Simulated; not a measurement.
# ZnCo (P-6m2): a series of runs

Runs on ZnCo. Level: PBEsol. Tasks: relaxation of cell and atoms.

Everything below comes from runs of the program. Logs are shortened: lines on timing, memory, paths and dates and some standing lists are left out, and cuts for length are marked.

## Step 1: Starting point

The structure is hexagonal, space group P-6m2 (No. 187). Conventional cell: a = 2.607 Å, b = 2.607 Å, c = 4.172 Å, α = 90.00°, β = 90.00°, γ = 120.00°. Around Zn (site symmetry -6m2) lie 6 Co at 2.57 Å and 6 Zn at 2.61 Å. Co (site symmetry -6m2) is surrounded by 6 Zn at 2.57 Å and 6 Co at 2.61 Å.

The cell comes from a database or a generator and needn't be the stable form of this composition.

## Step 2: Relaxation of cell and atoms, PBEsol, collinear spin, ferromagnetic start, target pressure 5 GPa, at which the enthalpy is minimised

Input file input.yaml:

```yaml
crystal:
  lattice:
    - [2.6072238118, 0.0, 0.0]
    - [-1.3036119059, 2.2579220543, 0.0]
    - [0.0, 0.0, 4.171683]
  atoms:
    - { symbol: Zn, position: [0.6666666667, 0.3333333333, 0.0] }
    - { symbol: Co, position: [0.0, 0.0, 0.5], spin: 2.0 }
hamiltonian:
  xc: pbesol
  pseudopotentials: { kind: paw }
magnetization:
  spin_polarized: true
kpoints:
  mp_grid: { grid: [12, 12, 7] }
scf:
  occupations: { method: fermi_dirac, width: 0.05 }
output:
  forces: true
  stress: true
  eigenvalues: true
relax:
  f_tol: 0.01
  max_steps: 40
  cell: { stress_tol: 0.05, p_target: 5.0 }
```

Potentials or basis: built-in PAW.

Started as:

```sh
$ dft run input.yaml --threads 2 --pin off --max-ram 5632MiB --backend cpu --events-out ev --progress --plain --runs-dir out
```

The program printed:

```text
Warning: RAYON_NUM_THREADS=2 ignored (pool sized by the plan → 2); use --threads N
Engine: dft, aarch64-unknown-linux-gnu
Pseudopotentials: kind: paw
Pseudopotential: Zn, paw, valence charge 12, recommended cutoff 420 eV (normal), Zn.paw
Pseudopotential: Co, paw, valence charge 17, recommended cutoff 420 eV (normal), Co.paw
Functional definition: PBEsol
  exchange = pbesol_x
  correlation = pbesol_c
Crystal: 2 atoms, lattice volume = 24.558 Å³
Basis set: ecut = 420 eV, 487 PW (Γ), exchange–correlation on 36×36×60 points (8 copies of the dense FFT grid, shifted against one another)
Bands: 20, of which v1, the nominal top of the filled ones, is band 15 counted from 1 (14 counted from 0)
Symmetry: 12 space group operations
Space group: P-6m2 (ITA 187), of the structure as read, at distance tolerance 2.9e-5 Å
Magnetic group: BNS 187.209 (UNI 1439), of the structure as read, at distance tolerance 2.9e-5 Å
k-points: 76 of 1008 (time reversal used)
Non-local potential: Zn, projectors of the file, l = 0: 2, l = 1: 2, l = 2: 3, l = 3: 1
Non-local potential: Co, projectors of the file, l = 0: 3, l = 1: 2, l = 2: 3, l = 3: 1
PAW form: soft (Blöchl's): semilocal exchange-correlation on the pseudo side does not see the compensation charge
PAW frozen core: Zn, regenerated for the run's functional, and the local potential with it (the file was generated under x = pbe(κ = 0.804, μ = 0.2195149727645171), c = pbe(β = 0.06672455060314922))
PAW frozen core: Co, regenerated for the run's functional, and the local potential with it (the file was generated under x = pbe(κ = 0.804, μ = 0.2195149727645171), c = pbe(β = 0.06672455060314922))
PAW one-centre angular grid: Zn, 590 points (default); XC on 64 Gauss nodes
PAW one-centre angular grid: Co, 590 points (default); XC on 64 Gauss nodes
Initial density: superposition of atomic densities (chi_scale 0.1, normalization cell)
Starting moments: Σ|m| = 2 μB on 1 of 2 sites
Initial wavefunctions: pseudopotential atomic-orbital guess
Functional: x = pbesol(κ = 0.804, μ = 0.12345679012345678), c = pbesol(β = 0.046)
SCF iter   1: F=—  HF=-8373.547496 eV  |F-HF|=—  |Δ(HF+E_count)|=         —  Δρ=5.00e-2 (↑4.46e-2 ↓5.00e-2)  dr2=2.22e0  dr2_m=2.76e-2  M=1.665 μB ∫|m|=1.842 μB  β_m=0.30  ethr=3.10e-3  ⟨swp⟩=5.4  Hψ=12879  notcnv=0
Mixer restart at iter 1: flushing history
preconditioner: auto → none  [metal: Δε(μ)=0.007 eV  Ē_g=11.274 eV  σ=0.050 eV  W_gap=0.03  n_scr=8 (ndim 8)  ℏωp=34.3 eV  f_vac=0.000  D(μ)=2.36/eV (n_scr^D=34)  sad-step TF]
SCF iter   2: F=—  HF=-8373.408582 eV  |F-HF|=—  |Δ(HF+E_count)|=   1.39e-1  Δρ=2.63e-2 (↑1.92e-2 ↓2.63e-2)  dr2=1.04e0  dr2_m=2.33e-2  M=1.588 μB ∫|m|=1.795 μB  β_m=0.39  ethr=3.10e-3  ⟨swp⟩=2.0  Hψ=6377  notcnv=0  defer=61
SCF iter   3: F=—  HF=-8373.743227 eV  |F-HF|=—  |Δ(HF+E_count)|=   3.35e-1  Δρ=2.44e-2 (↑2.44e-2 ↓1.85e-2)  dr2=2.21e-1  dr2_m=9.64e-3  M=1.566 μB ∫|m|=1.791 μB  β_m=0.37  ethr=3.10e-3  ⟨swp⟩=3.0  Hψ=5137  notcnv=0  defer=62
SCF iter   4: F=—  HF=-8373.667613 eV  |F-HF|=—  |Δ(HF+E_count)|=         —  Δρ=2.94e-2 (↑7.39e-3 ↓2.94e-2)  dr2=1.78e-1  dr2_m=6.44e-2  M=1.441 μB ∫|m|=1.639 μB  β_m=0.37  ethr=7.62e-4  ⟨swp⟩=3.1  Hψ=7210  notcnv=0  defer=66
Mixer restart at iter 4: flushing history
SCF iter   5: F=—  HF=-8373.798317 eV  |F-HF|=—  |Δ(HF+E_count)|=   1.31e-1  Δρ=1.98e-2 (↑1.98e-2 ↓6.30e-3)  dr2=7.60e-2  dr2_m=1.88e-2  M=1.461 μB ∫|m|=1.669 μB  β_m=0.34  ethr=6.13e-4  ⟨swp⟩=3.0  Hψ=5409  notcnv=0  defer=67
SCF iter   6: F=—  HF=-8373.763519 eV  |F-HF|=—  |Δ(HF+E_count)|=   3.48e-2  Δρ=1.48e-2 (↑4.66e-3 ↓1.48e-2)  dr2=3.06e-2  dr2_m=1.94e-2  M=1.437 μB ∫|m|=1.637 μB  β_m=0.42  ethr=2.62e-4  ⟨swp⟩=2.7  Hψ=6283  notcnv=0  defer=69
SCF iter   7: F=—  HF=-8373.802102 eV  |F-HF|=—  |Δ(HF+E_count)|=   3.86e-2  Δρ=7.97e-3 (↑2.31e-3 ↓7.97e-3)  dr2=1.17e-2  dr2_m=5.52e-3  M=1.424 μB ∫|m|=1.625 μB  β_m=0.49  ethr=1.06e-4  ⟨swp⟩=2.1  Hψ=4433  notcnv=0  defer=69
SCF iter   8: F=—  HF=-8373.812851 eV  |F-HF|=—  |Δ(HF+E_count)|=   1.07e-2  Δρ=2.17e-3 (↑5.18e-4 ↓2.17e-3)  dr2=9.34e-4  dr2_m=2.43e-4  M=1.419 μB ∫|m|=1.619 μB  β_m=0.47  ethr=4.03e-5  ⟨swp⟩=2.1  Hψ=5063  notcnv=0  defer=72
SCF iter   9: F=—  HF=-8373.813116 eV  |F-HF|=—  |Δ(HF+E_count)|=   2.65e-4  Δρ=3.28e-4 (↑3.28e-4 ↓2.38e-4)  dr2=1.74e-5  dr2_m=6.00e-6  M=1.418 μB ∫|m|=1.617 μB  β_m=0.45  ethr=3.22e-6  ⟨swp⟩=2.0  Hψ=4897  notcnv=0  defer=72
SCF iter  10: F=—  HF=-8373.813119 eV  |F-HF|=—  |Δ(HF+E_count)|=   3.02e-6  Δρ=1.79e-4 (↑1.79e-4 ↓1.06e-4)  dr2=5.53e-6  dr2_m=1.88e-6  M=1.418 μB ∫|m|=1.617 μB  β_m=0.72  ethr=6.00e-8  ⟨swp⟩=2.1  Hψ=4527  notcnv=0  defer=72
[... 221 lines left out ...]
SCF iter   3: F=—  HF=-8373.828131 eV  |F-HF|=—  |Δ(HF+E_count)|=   1.43e-9  Δρ=1.32e-5 (↑1.29e-5 ↓1.32e-5)  dr2=7.41e-8  dr2_m=6.81e-11  M=1.055 μB ∫|m|=1.217 μB  β_m=0.46  ethr=4.25e-10  ⟨swp⟩=2.0  Hψ=5301  notcnv=0
SCF iter   4: F=—  HF=-8373.828131 eV  |F-HF|=—  |Δ(HF+E_count)|=   1.99e-8  Δρ=5.03e-6 (↑5.03e-6 ↓2.01e-6)  dr2=4.32e-9  dr2_m=1.83e-9  M=1.055 μB ∫|m|=1.217 μB  β_m=0.44  ethr=2.55e-10  ⟨swp⟩=2.0  Hψ=3762  notcnv=0
SCF iter   5: F=—  HF=-8373.828131 eV  |F-HF|=—  |Δ(HF+E_count)|=   1.29e-9  Δρ=2.58e-6 (↑2.58e-6 ↓6.60e-7)  dr2=1.30e-9  dr2_m=2.78e-10  M=1.055 μB ∫|m|=1.217 μB  β_m=0.47  ethr=1.49e-11  ⟨swp⟩=2.0  Hψ=4128  notcnv=0
SCF iter   6: F=—  HF=-8373.828131 eV  |F-HF|=—  |Δ(HF+E_count)|=   1.15e-9  Δρ=8.38e-7 (↑4.80e-7 ↓8.38e-7)  dr2=3.30e-10  dr2_m=1.35e-11  M=1.055 μB ∫|m|=1.217 μB  β_m=0.54  ethr=4.48e-12  ⟨swp⟩=2.1  Hψ=3836  notcnv=0
SCF iter   7: F=—  HF=-8373.828131 eV  |F-HF|=—  |Δ(HF+E_count)|=  5.93e-10  Δρ=1.25e-6 (↑6.60e-7 ↓1.25e-6)  dr2=1.14e-10  dr2_m=1.80e-10  M=1.055 μB ∫|m|=1.217 μB  β_m=0.77  ethr=1.14e-12  ⟨swp⟩=2.1  Hψ=3726  notcnv=0
SCF iter   8: F=—  HF=-8373.828131 eV  |F-HF|=—  |Δ(HF+E_count)|=  4.11e-10  Δρ=5.87e-7 (↑5.13e-7 ↓5.87e-7)  dr2=2.07e-10  dr2_m=3.74e-12  M=1.055 μB ∫|m|=1.217 μB  β_m=0.88  ethr=1.00e-12  ⟨swp⟩=1.9  Hψ=3448  notcnv=0
SCF iter   9: F=—  HF=-8373.828131 eV  |F-HF|=—  |Δ(HF+E_count)|=  8.79e-10  Δρ=7.91e-8 (↑7.62e-8 ↓7.91e-8)  dr2=3.97e-12  dr2_m=1.84e-13  M=1.055 μB ∫|m|=1.218 μB  β_m=0.94  ethr=1.00e-12  ⟨swp⟩=2.0  Hψ=5286  notcnv=0
SCF iter  10: F=-8373.828131 eV  HF=-8373.828131 eV  |F-HF|=0.00e0  |Δ(HF+E_count)|=  3.64e-12  Δρ=4.70e-8 (↑2.76e-8 ↓4.70e-8)  dr2=1.09e-13  dr2_m=2.13e-13  M=1.055 μB ∫|m|=1.218 μB  ethr=1.00e-12  ⟨swp⟩=3.7  Hψ=11800  notcnv=0
SCF 13 converged in 10 iterations: F = -8373.828131 eV  dr2 = 1.09e-13
relax step  13: F+E_penalty+E_count = -8373.82813091 eV  Δ(F+E_penalty+E_count) = +1.427e-4 eV  max|allowed force component| = 1.342e-16 eV/Å  Δτ_max = 0.0000 Å  P = +4.987 GPa  Ω = 22.474 Å³  stress off target by 2.57e-2 GPa  SCF on the basis re-selected at this cell (its energy is not comparable with the rows above)  (10 SCF iters)
basis re-selected at this cell: Δ(F+E_penalty+E_count) = +1.427e-4 eV, ΔP = -0.005 GPa vs the last step (what re-selecting the basis moved, of the pressure what is left beyond the Pulay correction that the steps carried, after the strain that the cell walked since its last selection, with what the two solves' SCF thresholds leave and, on support functions, any second-order correction that the steps lacked; it is no measure of the basis error at this ecutwfc). This SCF's stress stands 2.57e-2 GPa from its target on what of the cell is left free (relax.cell.stress_tol is 5.00e-2 GPa) and its largest allowed force component is 1.34e-16 eV/Å (relax.f_tol is 1.00e-2 eV/Å): within both
SCF converged after 10 iterations
Magnetization: 1.0549 μB (15.0274 up, 13.9726 down)
Absolute magnetization: 1.2181 μB (∫|ρ↑−ρ↓|, with the PAW one-centre terms)
Spin contamination: 0.0254 ħ² per cell (⟨S²⟩ above its minimum at these occupations)
Per-site moments (μB) at R_I (Å): [(-0.02204447334497787, 1.0307782182493055), (1.1289722416223174, 1.0307782182493055)]
Free energy (F): -8373.828131 eV
Harris-Foulkes:  -8373.828131 eV  (|F-HF|=0.00e0)
Internal energy: -8373.806229 eV  (E = F + TS)
E sigma→0 (E₀):  -8373.817180 eV
Entropy (-TS):   -0.021902 eV (-10.951 meV/atom)
Fermi energy:    16.520661 eV
--- Per-component energies (eV) ---
  E_band       = -161.218838
  E_kinetic    = 588.196616
  E_local      = -4351.256334  (includes V_loc(G=0)·N_el)
  E_nonlocal   = 1067.799606
  E_hartree    = 1835.207528
  E_xc         = -296.011886
  E_vxc        = -260.349068  (∫ρ·V_xc dr)
  E_paw        = -3269.252383  (= ΣΔE_a)
  E_vpaw       = -876.024436  (= ΣTr[D̂ρ^β])
  E_aug_tail   = -0.000290  (compensation charges beyond the density's cutoff)
  E_ewald      = -3949.474860
  E_core_change = 0.985774  (= ΣΔE_core)
  E_smearing   = -0.021902  (= −TS)
  E_closure    = -0.000000  (closes the sum)
  Σ components = -8373.828131   (vs F -8373.828131, Δ=0.00e0)
--- Forces (eV/Å), atoms counted from 1 ---
  atom   1  Zn    -0.00000000     0.00000000    -0.00000000
  atom   2  Co     0.00000000    -0.00000000     0.00000000
  max |Σ_I F_I| component: 2.08e-17 eV/Å
--- Stress (GPa, compression-positive) ---
        4.993309       0.000000       0.000000
       -0.000000       4.993309       0.000000
        0.000000       0.000000       4.974337
  P = ⅓ Tr σ = 4.9870 GPa (49.870 kbar)
--- Band table (eV; the first three rows and the last of 152) ---
  k-point 0 ↑: bands = ["-78.6352", "-41.9779", "-41.9716", "-41.9716", "5.6463", "8.2954", "8.9233", "8.9233", "9.5816", "9.5816", "12.9156", "14.5164", "14.5164", "14.7161", "15.5393", "15.5393", "20.3123", "36.9926", "37.1920", "37.1920"]
  k-point 1 ↑: bands = ["-78.6352", "-41.9781", "-41.9716", "-41.9716", "5.8163", "8.3281", "8.9200", "8.9200", "9.5804", "9.5804", "12.4607", "14.2833", "14.5262", "14.5262", "15.5365", "15.5365", "21.5234", "36.9934", "37.3334", "37.3334"]
  k-point 2 ↑: bands = ["-78.6352", "-41.9785", "-41.9716", "-41.9716", "6.2708", "8.4546", "8.9129", "8.9129", "9.5774", "9.5774", "11.1589", "13.9390", "14.5493", "14.5493", "15.5291", "15.5291", "24.1561", "34.7035", "37.1572", "37.6692"]
  k-point 75 ↓: bands = ["-77.2659", "-40.7855", "-40.7844", "-40.7073", "8.7456", "8.8311", "8.8443", "8.8741", "9.2706", "14.4346", "14.4699", "14.5523", "15.0746", "16.1217", "18.3715", "20.5228", "21.2394", "22.6122", "23.1650", "24.5760"]
--- Relaxed structure (11 steps of the walk, 11 accepted, 2 SCFs on fresh bases) ---
  F+E_penalty+E_count = -8373.82813091 eV   max|allowed force component| = 1.342e-16 eV/Å   (the final SCF, on the basis selected at the relaxed cell)
  cell:  # Å, volume = 22.4738 Å³
    - [2.529681916199723, -8.60887978233189e-18, 1.3503329717038805e-32]
    - [-1.2648409580998614, 2.1907688029230576, 7.785081603482742e-33]
    - [2.1605974435295703e-32, 2.6857746472872915e-32, 4.0552118936939126]
  atoms:
    - { symbol: Zn, position: [0.6666666666666666, 0.3333333333333333, 3.4211388289180104e-49] }
    - { symbol: Co, position: [-2.775557561562891e-17, 1.1088553401992964e-33, 0.49999999999999994] }
```

Wall time 1.7 min (2 threads of Arm Neoverse V1, shared host); peak memory 0.39 GiB.

What came out:

| Property | Result |
| --- | --- |
| Free energy | -8373.8281 eV |
| Relaxed volume | 11.24 Å³/atom |
| Relaxed cell | a = 2.530 Å, b = 2.530 Å, c = 4.055 Å, α = 90.00°, β = 90.00°, γ = 120.00° |
| Space group after relaxing (to 0.05 Å) | P-6m2 (No. 187) |
| Energy change on relaxing (the enthalpy is what falls) | -7.5 meV/atom |
| Ionic steps | 13 |
| Pressure after relaxing | 5.0 GPa |
| Band gap on the k mesh | none (metal or under the smearing width) |
| Net moment | 1.05 μB per cell |
| Absolute moment | 1.22 μB per cell |
| Site moments | Zn -0.02; Co +1.13 μB |

The path:
```
step  energy change (eV)  largest force (eV/Å)  volume (Å³)
   1              0.0000                0.0000        24.56
   2             -0.0319                0.0000        23.30
   3             -0.0206                0.0000        22.61
   4             -0.0209                0.0000        22.62
   5             -0.0208                0.0000        22.61
   6             -0.0192                0.0000        22.61
   7             -0.0187                0.0000        22.60
   8             -0.0174                0.0000        22.55
   9             -0.0131                0.0000        22.41
  10             -0.0161                0.0000        22.51
  11             -0.0147                0.0000        22.46
  12             -0.0151                0.0000        22.47
  13             -0.0150                0.0000        22.47
```

Final structure:
```xyz
2
Lattice="2.5297 0.0000 0.0000 -1.2648 2.1908 0.0000 0.0000 0.0000 4.0552" Properties=species:S:1:pos:R:3 pbc="T T T"
Zn    1.2648    0.7303    0.0000
Co    0.0000    0.0000    2.0276
```

Levels at points of the mesh, in eV from the Fermi level:
Spin up:
```
            k point  band 13  band 14  band 15  band 16  band 17  band 18
 (0.00, 0.00, 0.00)    -2.00    -1.80    -0.98    -0.98     3.79    20.47
(0.00, -0.50, 0.00)    -1.50    -1.22    -0.22     1.54     7.19     7.73
```
Spin down:
```tsv
k point	band 11	band 12	band 13	band 14	band 15	band 16	band 17	band 18
(0.00, 0.00, 0.00)	-3.08	-1.82	-0.91	-0.91	0.32	0.32	4.22	20.39
(0.00, -0.50, 0.00)	-2.42	-2.40	-1.35	0.03	1.03	2.29	7.32	7.78
```

Caveat: the plane-wave basis is chosen anew once the cell has moved, so the energies of steps on either side of that aren't comparable; the PAW data sets come from PBE, with cores solved anew for the run's functional, which leaves a small shift of forces and pressure.

## Step 3: Relaxation of cell and atoms, PBEsol, collinear spin, ferromagnetic start, target pressure 10 GPa, at which the enthalpy is minimised

Edit input.yaml of step 2 so:

```diff
@@ -21,2 +21,6 @@
   eigenvalues: true
+  write_density: true
+  write_potential: true
+  elf: true
+  volumetric_format: npy
 relax:
@@ -24,2 +28,2 @@
   max_steps: 40
-  cell: { stress_tol: 0.05, p_target: 5.0 }
+  cell: { stress_tol: 0.05, p_target: 10.0 }
```

Potentials or basis: built-in PAW.

Started as:

```sh
$ dft run input.yaml --threads 2 --pin off --max-ram 5632MiB --backend cpu --events-out ev --progress --plain --runs-dir out
```

It took 55 s on 2 threads of Arm Neoverse V1, shared host; peak memory 0.39 GiB.

The run converged. Its results:

```
Free energy                                            : -8373.8006 eV
Relaxed volume                                         : 10.93 Å³/atom
Relaxed cell                                           : a = 2.507 Å, b = 2.507 Å, c = 4.019 Å, α = 90.00°, β = 90.00°, γ = 120.00°
Space group after relaxing (to 0.05 Å)                 : P-6m2 (No. 187)
Energy change on relaxing (the enthalpy is what falls) : +6.3 meV/atom
Ionic steps                                            : 8
Pressure after relaxing                                : 10.0 GPa
Band gap on the k mesh                                 : none (metal or under the smearing width)
Net moment                                             : 0.92 μB per cell
Absolute moment                                        : 1.06 μB per cell
Site moments                                           : Zn -0.02; Co +0.98 μB
```

The path:
| step | energy change (eV) | largest force (eV/Å) | volume (Å³) |
| --- | --- | --- | --- |
| 1 | 0.0000 | 0.0000 | 24.56 |
| 2 | -0.0262 | 0.0000 | 22.82 |
| 3 | 0.0053 | 0.0000 | 21.97 |
| 4 | 0.0146 | 0.0000 | 21.80 |
| 5 | 0.0104 | 0.0000 | 21.87 |
| 6 | 0.0126 | 0.0000 | 21.87 |
| 7 | 0.0126 | 0.0000 | 21.87 |
| 8 | 0.0126 | 0.0000 | 21.87 |

Final structure:
```xyz
2
Lattice="2.5068 0.0000 0.0000 -1.2534 2.1709 0.0000 0.0000 0.0000 4.0187" Properties=species:S:1:pos:R:3 pbc="T T T"
Zn    1.2534    0.7236    0.0000
Co    0.0000    0.0000    2.0094
```

Levels at points of the mesh, in eV from the Fermi level:
Spin up:
```tsv
k point	band 13	band 14	band 15	band 16	band 17	band 18
(0.00, 0.00, 0.00)	-1.96	-1.85	-0.84	-0.84	4.02	20.70
(0.00, -0.50, 0.00)	-1.45	-1.10	-0.08	1.71	7.38	7.94
```
Spin down:
| k point | band 11 | band 12 | band 13 | band 14 | band 15 | band 16 | band 17 | band 18 |
| --- | --- | --- | --- | --- | --- | --- | --- | --- |
| (0.00, 0.00, 0.00) | -3.16 | -1.86 | -1.01 | -1.01 | 0.29 | 0.29 | 4.39 | 20.63 |
| (0.00, -0.50, 0.00) | -2.51 | -2.51 | -1.33 | 0.00 | 1.00 | 2.35 | 7.49 | 7.99 |

Caveat: the plane-wave basis is chosen anew once the cell has moved, so the energies of steps on either side of that aren't comparable; the PAW data sets come from PBE, with cores solved anew for the run's functional, which leaves a small shift of forces and pressure.
